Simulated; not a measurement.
# Na3TlC: a trial structure relaxed, part 2 of 4

Where does this trial cell of Na3TlC go when cell and atoms are let free?

DFT PBE, scalar-relativistic, plane waves, PAW. Earlier steps stand in the parts before.

### Step 3. Coarse relaxation

input.yaml reads:

```yaml
crystal:
  lattice:
    - [6.20308468, 0.0, 0.0]
    - [-3.10154234, 5.37202891, 0.0]
    - [0.0, 0.0, 6.1860947]
  atoms:
    - { symbol: Na, position: [0.5, 0.5, 0.75802106] }
    - { symbol: Na, position: [0.0, 0.5, 0.75802106] }
    - { symbol: Na, position: [0.5, 0.0, 0.75802106] }
    - { symbol: Na, position: [0.0, 0.5, 0.24197894] }
    - { symbol: Na, position: [0.5, 0.5, 0.24197894] }
    - { symbol: Na, position: [0.5, 0.0, 0.24197894] }
    - { symbol: Tl, position: [0.0, 0.0, 0.5] }
    - { symbol: Tl, position: [0.0, 0.0, 0.0] }
    - { symbol: C, position: [0.66666667, 0.33333333, 0.5] }
    - { symbol: C, position: [0.33333333, 0.66666667, 0.5] }
basis:
  ecutwfc: 420
kpoints:
  mp_grid: { grid: [3, 3, 4] }
hamiltonian:
  xc: pbe
scf:
  occupations: { method: gaussian, width: 0.1 }
  lower_state_search: "off"
output:
  forces: true
  stress: true
  eigenvalues: true
relax:
  adjacent_minimum: "off"
  f_tol: 0.04
  max_steps: 70
  cell: { stress_tol: 0.4 }
```

Command:

```
$ dft run input.yaml --threads 1 --pin off --max-ram 2560MiB --backend cpu --events-out ev --progress --plain --runs-dir out
```

Log:

```text
Warning: RAYON_NUM_THREADS=1 ignored (pool sized by the plan → 1); use --threads N
Engine: dft, x86_64-unknown-linux-gnu
Pseudopotentials: kind: paw
Pseudopotential: Na, paw, valence charge 9, recommended cutoff 420 eV (normal), Na.paw
Pseudopotential: Tl, paw, valence charge 13, recommended cutoff 420 eV (normal), Tl.paw
Pseudopotential: C, paw, valence charge 4, recommended cutoff 420 eV (normal), C.paw
Functional definition: PBE
  parameter kappa = 0.804
  parameter beta = 0.06672455060314922
  exchange = pbe_x(kappa = kappa, mu = beta*pi^2/3)
  correlation = pbe_c(beta = beta)
Crystal: 10 atoms, lattice volume = 206.140 Å³
Basis set: ecut = 420 eV, 4083 PW (Γ), exchange–correlation on 90×90×90 points (8 copies of the dense FFT grid, shifted against one another)
Bands: 54, of which v1, the nominal top of the filled ones, is band 44 counted from 1 (43 counted from 0)
Symmetry: 24 space group operations
Space group: P6/mmm (ITA 191), of the structure as read, at distance tolerance 5.9e-5 Å
k-points: 9 of 36
Non-local potential: Na, projectors of the file, l = 0: 3, l = 1: 2, l = 2: 1
Non-local potential: Tl, projectors of the file, l = 0: 2, l = 1: 2, l = 2: 2, l = 3: 1
Non-local potential: C, projectors of the file, l = 0: 2, l = 1: 2, l = 2: 1
PAW form: soft (Blöchl's): semilocal exchange-correlation on the pseudo side does not see the compensation charge
PAW one-centre angular grid: Na, 110 points (default); XC on 64 Gauss nodes
PAW one-centre angular grid: Tl, 590 points (default); XC on 64 Gauss nodes
PAW one-centre angular grid: C, 110 points (default); XC on 64 Gauss nodes
Initial density: superposition of atomic densities (neutral atoms: chi_scale 0, normalization atom), corrected by the library's trained network
Initial wavefunctions: pseudopotential atomic-orbital guess
Functional: x = pbe(κ = 0.804, μ = 0.2195149727645171), c = pbe(β = 0.06672455060314922)
SCF iter   1: F=—  HF=-32299.839403 eV  |F-HF|=—  |Δ(HF+E_count)|=         —  Δρ=6.09e-3  dr2=3.01e-1  ethr=1.77e-3  ⟨swp⟩=7.7  Hψ=1843  notcnv=0  defer=1
preconditioner: auto → Kerker (q_TF=auto, 2.367 Å⁻¹)  [metal: Δε(μ)=0.092 eV  Ē_g=10.302 eV  σ=0.100 eV  W_gap=0.48  n_scr=58 (ndim 8)  ℏωp=16.4 eV  f_vac=0.000  D(μ)=5.92/eV (n_scr^D=40)]
SCF iter   2: F=—  HF=-32299.812094 eV  |F-HF|=—  |Δ(HF+E_count)|=   2.73e-2  Δρ=2.93e-3  dr2=7.89e-2  ethr=3.42e-4  ⟨swp⟩=1.0  Hψ=567  notcnv=0  defer=2
SCF iter   3: F=—  HF=-32299.804212 eV  |F-HF|=—  |Δ(HF+E_count)|=   7.88e-3  Δρ=9.58e-4  dr2=2.96e-3  ethr=8.97e-5  ⟨swp⟩=1.0  Hψ=471  notcnv=0  defer=2
SCF iter   4: F=—  HF=-32299.804022 eV  |F-HF|=—  |Δ(HF+E_count)|=   1.90e-4  Δρ=4.55e-4  dr2=1.00e-3  ethr=3.36e-6  ⟨swp⟩=2.9  Hψ=841  notcnv=0  defer=2
SCF iter   5: F=—  HF=-32299.803806 eV  |F-HF|=—  |Δ(HF+E_count)|=   2.16e-4  Δρ=1.66e-4  dr2=1.92e-4  ethr=1.14e-6  ⟨swp⟩=2.6  Hψ=868  notcnv=0  defer=2
SCF iter   6: F=—  HF=-32299.803783 eV  |F-HF|=—  |Δ(HF+E_count)|=   2.35e-5  Δρ=7.42e-5  dr2=3.16e-5  ethr=2.18e-7  ⟨swp⟩=2.2  Hψ=676  notcnv=0  defer=2
SCF iter   7: F=—  HF=-32299.803719 eV  |F-HF|=—  |Δ(HF+E_count)|=   6.38e-5  Δρ=1.54e-5  dr2=1.83e-6  ethr=3.59e-8  ⟨swp⟩=1.0  Hψ=471  notcnv=0  defer=2
SCF iter   8: F=—  HF=-32299.803719 eV  |F-HF|=—  |Δ(HF+E_count)|=   3.13e-7  Δρ=5.23e-6  dr2=1.95e-7  ethr=2.08e-9  ⟨swp⟩=2.0  Hψ=530  notcnv=0  defer=2
SCF iter   9: F=-32299.803719 eV  HF=-32299.803719 eV  |F-HF|=5.77e-9  |Δ(HF+E_count)|=   3.60e-8  Δρ=1.85e-6  dr2=1.25e-8  ethr=1.14e-10  ⟨swp⟩=8.7  Hψ=1659  notcnv=0
SCF 1 converged in 9 iterations: F = -32299.803719 eV  dr2 = 1.25e-8
relax step   1: F+E_penalty+E_count = -32299.80371874 eV  Δ(F+E_penalty+E_count) = +0.000e0 eV  max|allowed force component| = 7.983e-2 eV/Å  Δτ_max = 0.0000 Å  P = +4.890 GPa  Ω = 206.140 Å³  (9 SCF iters, dr2 threshold 1.00e-7 eV, accepted)
Crystal: 10 atoms, lattice volume = 227.295 Å³
Basis set: ecut = 420 eV, 4437 PW (Γ), exchange–correlation on 90×90×90 points (8 copies of the dense FFT grid, shifted against one another)
Initial density: handed on by an earlier stage of this run
Initial wavefunctions: those handed on with the density
iter 1 solved again at ethr=4.38e-4 eV; its pass at ethr=3.10e-3 eV (dr2=3.85e-1 eV) is discarded
SCF iter   1: F=—  HF=-32300.298395 eV  |F-HF|=—  |Δ(HF+E_count)|=         —  Δρ=7.24e-3  dr2=3.87e-1  ethr=4.38e-4  ⟨swp⟩=1.1  Hψ=2149  notcnv=0
preconditioner: auto → Resta (q_TF=auto, 2.329 Å⁻¹)  ε∞=3.4  [insulator: Δε(μ)=0.100 eV  Ē_g=10.142 eV  σ=0.100 eV  W_gap=0.50  n_scr=58 (ndim 8)  ℏωp=15.6 eV  f_vac=0.000  D(μ)=10.05/eV (n_scr^D=82)  ε∞_Penn≈3.4]
SCF iter   2: F=—  HF=-32300.250995 eV  |F-HF|=—  |Δ(HF+E_count)|=   4.74e-2  Δρ=2.42e-3  dr2=2.29e-2  ethr=4.38e-4  ⟨swp⟩=1.6  Hψ=492  notcnv=0
preconditioner: auto → Kerker (q_TF=auto, 2.329 Å⁻¹)  [metal: Δε(μ)=0.077 eV  Ē_g=10.055 eV  σ=0.100 eV  W_gap=0.42  n_scr=58 (ndim 8)  ℏωp=15.6 eV  f_vac=0.000  D(μ)=11.11/eV (n_scr^D=84)]
SCF iter   3: F=—  HF=-32300.247919 eV  |F-HF|=—  |Δ(HF+E_count)|=   3.08e-3  Δρ=1.06e-3  dr2=3.80e-3  ethr=2.60e-5  ⟨swp⟩=1.7  Hψ=551  notcnv=0
SCF iter   4: F=—  HF=-32300.247604 eV  |F-HF|=—  |Δ(HF+E_count)|=   3.15e-4  Δρ=2.54e-4  dr2=4.13e-4  ethr=4.32e-6  ⟨swp⟩=2.0  Hψ=571  notcnv=0
SCF iter   5: F=—  HF=-32300.247565 eV  |F-HF|=—  |Δ(HF+E_count)|=   3.88e-5  Δρ=7.40e-5  dr2=3.13e-5  ethr=4.69e-7  ⟨swp⟩=2.0  Hψ=646  notcnv=0
SCF iter   6: F=—  HF=-32300.247563 eV  |F-HF|=—  |Δ(HF+E_count)|=   1.62e-6  Δρ=2.54e-5  dr2=2.98e-6  ethr=3.56e-8  ⟨swp⟩=2.0  Hψ=626  notcnv=0
SCF iter   7: F=-32300.247563 eV  HF=-32300.247563 eV  |F-HF|=1.36e-8  |Δ(HF+E_count)|=   2.79e-7  Δρ=7.79e-6  dr2=2.16e-7  ethr=1.14e-9  ⟨swp⟩=7.4  Hψ=1756  notcnv=0
SCF 2 converged in 7 iterations: F = -32300.247563 eV  dr2 = 2.16e-7
relax step   2: F+E_penalty+E_count = -32300.24756347 eV  Δ(F+E_penalty+E_count) = -4.438e-1 eV  max|allowed force component| = 2.820e-2 eV/Å  Δτ_max = 0.0466 Å  P = +1.899 GPa  Ω = 227.295 Å³  energy of the carried Pulay correction = -7.594e-3 eV  (7 SCF iters, dr2 threshold 1.00e-6 eV, accepted)
Crystal: 10 atoms, lattice volume = 243.204 Å³
Basis set: ecut = 420 eV, 4739 PW (Γ), exchange–correlation on 90×90×90 points (8 copies of the dense FFT grid, shifted against one another)
iter 1 solved again at ethr=1.84e-4 eV; its pass at ethr=3.10e-3 eV (dr2=1.62e-1 eV) is discarded
SCF iter   1: F=—  HF=-32300.388815 eV  |F-HF|=—  |Δ(HF+E_count)|=         —  Δρ=4.39e-3  dr2=1.63e-1  ethr=1.84e-4  ⟨swp⟩=1.0  Hψ=2157  notcnv=0
preconditioner: auto → Kerker (q_TF=auto, 2.303 Å⁻¹)  [metal: Δε(μ)=0.065 eV  Ē_g=9.920 eV  σ=0.100 eV  W_gap=0.35  n_scr=58 (ndim 8)  ℏωp=15.1 eV  f_vac=0.000  D(μ)=13.20/eV (n_scr^D=144)]
SCF iter   2: F=—  HF=-32300.370385 eV  |F-HF|=—  |Δ(HF+E_count)|=   1.84e-2  Δρ=2.27e-3  dr2=4.90e-2  ethr=1.84e-4  ⟨swp⟩=1.0  Hψ=486  notcnv=0
SCF iter   3: F=—  HF=-32300.361234 eV  |F-HF|=—  |Δ(HF+E_count)|=   9.15e-3  Δρ=4.98e-4  dr2=2.62e-3  ethr=5.56e-5  ⟨swp⟩=1.9  Hψ=507  notcnv=0
SCF iter   4: F=—  HF=-32300.360717 eV  |F-HF|=—  |Δ(HF+E_count)|=   5.17e-4  Δρ=2.21e-4  dr2=2.75e-4  ethr=2.97e-6  ⟨swp⟩=2.0  Hψ=541  notcnv=0
SCF iter   5: F=—  HF=-32300.360566 eV  |F-HF|=—  |Δ(HF+E_count)|=   1.51e-4  Δρ=9.02e-5  dr2=2.08e-5  ethr=3.13e-7  ⟨swp⟩=3.0  Hψ=889  notcnv=0
SCF iter   6: F=—  HF=-32300.360560 eV  |F-HF|=—  |Δ(HF+E_count)|=   5.74e-6  Δρ=2.82e-5  dr2=2.64e-6  ethr=2.36e-8  ⟨swp⟩=2.0  Hψ=757  notcnv=0
SCF iter   7: F=-32300.360561 eV  HF=-32300.360561 eV  |F-HF|=3.06e-8  |Δ(HF+E_count)|=   9.63e-7  Δρ=9.20e-6  dr2=2.94e-7  ethr=1.14e-9  ⟨swp⟩=6.8  Hψ=1765  notcnv=0
SCF 3 converged in 7 iterations: F = -32300.360561 eV  dr2 = 2.94e-7
relax step   3: F+E_penalty+E_count = -32300.36056122 eV  Δ(F+E_penalty+E_count) = -1.130e-1 eV  max|allowed force component| = 2.174e-2 eV/Å  Δτ_max = 0.0337 Å  P = +0.437 GPa  Ω = 243.204 Å³  energy of the carried Pulay correction = -1.284e-2 eV  (7 SCF iters, dr2 threshold 1.00e-6 eV, accepted)
[... 14 lines left out ...]
relax step   4: F+E_penalty+E_count = -32300.35707819 eV  Δ(F+E_penalty+E_count) = +3.483e-3 eV  max|allowed force component| = 1.053e-1 eV/Å  Δτ_max = 0.0786 Å  P = +0.149 GPa  Ω = 254.135 Å³  energy of the carried Pulay correction = -1.623e-2 eV  (9 SCF iters, dr2 threshold 1.00e-6 eV, rejected (line search))
[... 15 lines left out ...]
relax step   5: F+E_penalty+E_count = -32300.37249208 eV  Δ(F+E_penalty+E_count) = -1.193e-2 eV  max|allowed force component| = 9.907e-3 eV/Å  Δτ_max = 0.0240 Å  P = +0.056 GPa  Ω = 249.445 Å³  energy of the carried Pulay correction = -1.479e-2 eV  (10 SCF iters, accepted)
[... 12 lines left out ...]
relax step   6: F+E_penalty+E_count = -32300.40646622 eV  Δ(F+E_penalty+E_count) = -3.397e-2 eV  max|allowed force component| = 9.043e-3 eV/Å  Δτ_max = 0.0000 Å  P = +0.228 GPa  Ω = 249.445 Å³  stress off target by 4.08e-1 GPa  SCF on the basis re-selected at this cell (its energy is not comparable with the rows above)  (7 SCF iters)
[... 12 lines left out ...]
relax step   7: F+E_penalty+E_count = -32300.41093106 eV  Δ(F+E_penalty+E_count) = -4.465e-3 eV  max|allowed force component| = 9.274e-4 eV/Å  Δτ_max = 0.0175 Å  P = +0.043 GPa  Ω = 253.511 Å³  energy of the carried Pulay correction = -1.457e-3 eV  (6 SCF iters, dr2 threshold 4.17e-7 eV, accepted)
iter 1 solved again at ethr=2.89e-8 eV; its pass at ethr=3.10e-3 eV (dr2=2.54e-5 eV) is discarded
SCF iter   1: F=—  HF=-32300.409624 eV  |F-HF|=—  |Δ(HF+E_count)|=         —  Δρ=2.54e-4  dr2=1.32e-5  ethr=2.89e-8  ⟨swp⟩=3.0  Hψ=3201  notcnv=0
preconditioner: auto → Kerker (q_TF=auto, 2.287 Å⁻¹)  [metal: Δε(μ)=0.083 eV  Ē_g=9.684 eV  σ=0.100 eV  W_gap=0.39  n_scr=58 (ndim 8)  ℏωp=14.7 eV  f_vac=0.000  D(μ)=15.38/eV (n_scr^D=144)]
SCF iter   2: F=—  HF=-32300.411733 eV  |F-HF|=—  |Δ(HF+E_count)|=   2.11e-3  Δρ=1.28e-4  dr2=1.22e-6  ethr=1.50e-8  ⟨swp⟩=2.0  Hψ=553  notcnv=0
SCF iter   3: F=—  HF=-32300.412322 eV  |F-HF|=—  |Δ(HF+E_count)|=   5.89e-4  Δρ=4.17e-5  dr2=3.05e-7  ethr=1.39e-9  ⟨swp⟩=2.0  Hψ=797  notcnv=0
SCF iter   4: F=—  HF=-32300.412391 eV  |F-HF|=—  |Δ(HF+E_count)|=   6.87e-5  Δρ=7.10e-6  dr2=4.11e-8  ethr=3.47e-10  ⟨swp⟩=2.0  Hψ=792  notcnv=0
iter 5 did not close the SCF: its close was put off for the readings that it lacked (scf_convergence_deferred on its scf_iter line)
SCF iter   5: F=-32300.412393 eV  HF=-32300.412393 eV  |F-HF|=8.79e-9  |Δ(HF+E_count)|=   1.80e-6  Δρ=8.85e-7  dr2=3.53e-9  ethr=4.67e-11  ⟨swp⟩=2.0  Hψ=564  notcnv=0
SCF iter   6: F=-32300.412393 eV  HF=-32300.412393 eV  |F-HF|=7.28e-11  |Δ(HF+E_count)|=   1.10e-8  Δρ=2.51e-7  dr2=2.41e-10  ethr=4.02e-12  ⟨swp⟩=2.1  Hψ=1454  notcnv=0
SCF 8 converged in 6 iterations: F = -32300.412393 eV  dr2 = 2.41e-10
relax step   8: F+E_penalty+E_count = -32300.41239263 eV  Δ(F+E_penalty+E_count) = -1.462e-3 eV  max|allowed force component| = 1.075e-3 eV/Å  Δτ_max = 0.0000 Å  P = +0.041 GPa  Ω = 253.511 Å³  stress off target by 1.47e-1 GPa  SCF on the basis re-selected at this cell (its energy is not comparable with the rows above)  (6 SCF iters)
basis re-selected at this cell: Δ(F+E_penalty+E_count) = -1.462e-3 eV, ΔP = -0.001 GPa vs the last step (what re-selecting the basis moved, of the pressure what is left beyond the Pulay correction that the steps carried, after the strain that the cell walked since its last selection, with what the two solves' SCF thresholds leave and, on support functions, any second-order correction that the steps lacked; it is no measure of the basis error at this ecutwfc). This SCF's stress stands 1.47e-1 GPa from its target on what of the cell is left free (relax.cell.stress_tol is 4.00e-1 GPa) and its largest allowed force component is 1.07e-3 eV/Å (relax.f_tol is 4.00e-2 eV/Å): within both
SCF converged after 6 iterations
Free energy (F): -32300.412393 eV
Harris-Foulkes:  -32300.412393 eV  (|F-HF|=7.28e-11)
Internal energy: -32300.335593 eV  (E = F + TS)
E sigma→0 (E₀):  -32300.373993 eV
Entropy (-TS):   -0.076800 eV (-7.680 meV/atom)
Fermi energy:    4.178425 eV
--- Per-component energies (eV) ---
  E_band       = -1408.913249
  E_kinetic    = 1548.433105
  E_local      = -10483.495949  (includes V_loc(G=0)·N_el)
  E_nonlocal   = 1381.743257
  E_hartree    = 3815.396397
  E_xc         = -783.699793
  E_vxc        = -693.415474  (∫ρ·V_xc dr)
  E_paw        = -22102.299776  (= ΣΔE_a)
  E_vpaw       = -792.970653  (= ΣTr[D̂ρ^β])
  E_aug_tail   = -0.000035  (compensation charges beyond the density's cutoff)
  E_ewald      = -5676.412798
  E_smearing   = -0.076800  (= −TS)
  E_closure    = 0.000000  (closes the sum)
  Σ components = -32300.412393   (vs F -32300.412393, Δ=0.00e0)
--- Forces (eV/Å), atoms counted from 1 ---
  atom   1  Na     0.00000000     0.00000000     0.00107477
  atom   2  Na    -0.00000000    -0.00000000     0.00107477
  atom   3  Na     0.00000000    -0.00000000     0.00107477
  atom   4  Na     0.00000000     0.00000000    -0.00107477
  atom   5  Na    -0.00000000    -0.00000000    -0.00107477
  atom   6  Na    -0.00000000     0.00000000    -0.00107477
  atom   7  Tl    -0.00000000     0.00000000     0.00000000
  atom   8  Tl     0.00000000    -0.00000000     0.00000000
  atom   9  C     -0.00000000     0.00000000    -0.00000000
  atom  10  C      0.00000000    -0.00000000     0.00000000
  max |Σ_I F_I| component: 6.65e-18 eV/Å
--- Stress (GPa, compression-positive) ---
       -0.011778      -0.000000       0.000000
       -0.000000      -0.011778       0.000000
        0.000000       0.000000       0.147154
  P = ⅓ Tr σ = 0.0412 GPa (0.412 kbar)
--- Band table (eV; the first three rows and the last of 9) ---
  k-point 0: bands = ["-47.6602", "-47.6576", "-47.6540", "-47.6540", "-47.6515", "-47.6515", "-19.6327", "-19.6327", "-19.6278", "-19.6260", "-19.6260", "-19.6202", "-19.6148", "-19.6004", "-19.6004", "-19.5894", "-19.5849", "-19.5614", "-19.5494", "-19.5494", "-19.5259", "-19.5259", "-19.5202", "-19.5202", "-7.5808", "-7.4479", "-7.4479", "-7.4367", "-7.4367", "-7.1870", "-7.1870", "-7.1533", "-7.1533", "-7.0458", "-4.6201", "-3.9064", "-2.5850", "-0.4359", "2.1838", "3.1320", "3.1320", "3.1914", "3.1914", "3.8428", "4.0536", "4.3567", "4.8667", "4.8667", "6.7625", "7.1941", "7.1941", "7.3469", "7.3469", "8.7847"]
  k-point 1: bands = ["-47.6599", "-47.6578", "-47.6537", "-47.6537", "-47.6517", "-47.6517", "-19.6320", "-19.6320", "-19.6268", "-19.6268", "-19.6268", "-19.6158", "-19.6136", "-19.5945", "-19.5945", "-19.5888", "-19.5854", "-19.5680", "-19.5553", "-19.5553", "-19.5254", "-19.5254", "-19.5207", "-19.5207", "-7.5143", "-7.4363", "-7.4363", "-7.4301", "-7.4301", "-7.1874", "-7.1874", "-7.1731", "-7.1731", "-7.1082", "-4.5995", "-3.9059", "-2.4691", "-1.0148", "2.6203", "3.1522", "3.1522", "3.3108", "3.3108", "3.7709", "4.1098", "4.7070", "4.7070", "5.2167", "6.8069", "6.8069", "7.0774", "7.1563", "7.1563", "8.1955"]
  k-point 2: bands = ["-47.6596", "-47.6582", "-47.6534", "-47.6534", "-47.6521", "-47.6521", "-19.6308", "-19.6308", "-19.6279", "-19.6279", "-19.6255", "-19.6171", "-19.6040", "-19.5881", "-19.5861", "-19.5858", "-19.5858", "-19.5777", "-19.5641", "-19.5641", "-19.5247", "-19.5247", "-19.5213", "-19.5213", "-7.4359", "-7.4359", "-7.4129", "-7.4090", "-7.4090", "-7.2054", "-7.1962", "-7.1962", "-7.1878", "-7.1878", "-4.5782", "-3.9053", "-2.2537", "-1.5653", "2.6483", "3.1731", "3.1731", "3.4686", "3.4686", "3.7054", "4.4996", "4.4996", "5.3742", "5.7539", "6.5862", "6.5862", "6.7970", "6.9935", "6.9935", "7.4686"]
  k-point 8: bands = ["-47.6565", "-47.6565", "-47.6551", "-47.6551", "-47.6534", "-47.6521", "-19.6251", "-19.6224", "-19.6111", "-19.6111", "-19.6081", "-19.6081", "-19.5958", "-19.5958", "-19.5858", "-19.5728", "-19.5728", "-19.5710", "-19.5710", "-19.5682", "-19.5682", "-19.5641", "-19.5309", "-19.5271", "-7.4350", "-7.4350", "-7.4122", "-7.4099", "-7.4099", "-7.2021", "-7.1972", "-7.1972", "-7.1886", "-7.1886", "-4.2014", "-4.2014", "-2.1155", "-1.9074", "2.4779", "2.4779", "3.1483", "3.1483", "3.3986", "4.3717", "4.3717", "4.6059", "6.2598", "6.2598", "6.2977", "6.3867", "7.2919", "7.2919", "7.5782", "8.7265"]
--- Relaxed structure (6 steps of the walk, 5 accepted, 2 SCFs on fresh bases) ---
  F+E_penalty+E_count = -32300.41239263 eV   max|allowed force component| = 1.075e-3 eV/Å   (the final SCF, on the basis selected at the relaxed cell)
  cell:  # Å, volume = 253.5107 Å³
    - [6.5293955328602475, 4.044740397044379e-34, 2.696493598029586e-34]
    - [-3.2646977664301238, 5.654622402813605, 9.869851580209327e-35]
    - [2.689108020150579e-34, 2.689108020150579e-34, 6.866251929086109]
  atoms:
    - { symbol: Na, position: [0.5, 0.5000000000000001, 0.7383310538398807] }
    - { symbol: Na, position: [5.551115123125783e-17, 0.5000000000000001, 0.7383310538398807] }
    - { symbol: Na, position: [0.5, 2.2711280559073834e-34, 0.7383310538398807] }
    - { symbol: Na, position: [5.551115123125783e-17, 0.5000000000000001, 0.2616689461601195] }
    - { symbol: Na, position: [0.5, 0.5000000000000001, 0.2616689461601195] }
    - { symbol: Na, position: [0.5, -1.1944755548499164e-34, 0.2616689461601195] }
    - { symbol: Tl, position: [1.4158970606230924e-34, -9.405304626823558e-35, 0.5000000000000001] }
    - { symbol: Tl, position: [-1.9028302583385858e-34, -1.3942705905993947e-34, -1.6825382346411292e-19] }
    - { symbol: C, position: [0.6666666666666665, 0.33333333333333337, 0.5000000000000001] }
    - { symbol: C, position: [0.33333333333333337, 0.6666666666666667, 0.5000000000000001] }
```

Run time: 50 s. Hardware: 1 thread of AMD EPYC 7R13 (Zen 3), shared host; peak memory 0.56 GiB.

Relaxation path:

```csv
step,E - E(step 1) (eV/cell),largest force component (eV/Å),pressure (GPa),volume (Å³)
1,0.0000,0.0798,4.89,206.14
2,-0.4438,0.0282,1.90,227.29
3,-0.5568,0.0217,0.44,243.20
4,-0.5534,0.1053,0.15,254.13
5,-0.5688,0.0099,0.06,249.45
6,-0.6027,0.0090,0.23,249.45
7,-0.6072,0.0009,0.04,253.51
8,-0.6087,0.0011,0.04,253.51
```

Step 1 is the start. Steps 6, 8 each repeat the geometry before them on a plane-wave basis chosen anew, so the energy can jump there without any move. Step 4 was tried and not accepted.

|  | before | after | change |
| --- | --- | --- | --- |
| a (Å) | 6.203 | 6.529 | +5.3 % |
| b (Å) | 6.203 | 6.529 | +5.3 % |
| c (Å) | 6.186 | 6.866 | +11.0 % |
| volume (Å³/atom) | 20.61 | 25.35 | +23.0 % |
| shortest distance (Å) | 2.399 | 2.496 | +4.1 % |
| space group (0.01 Å) | P6/mmm | P6/mmm | same |

Forces and stress were held to the start's 24 operations: a distortion of lower symmetry was not tested.

[end of part 2 of 4]
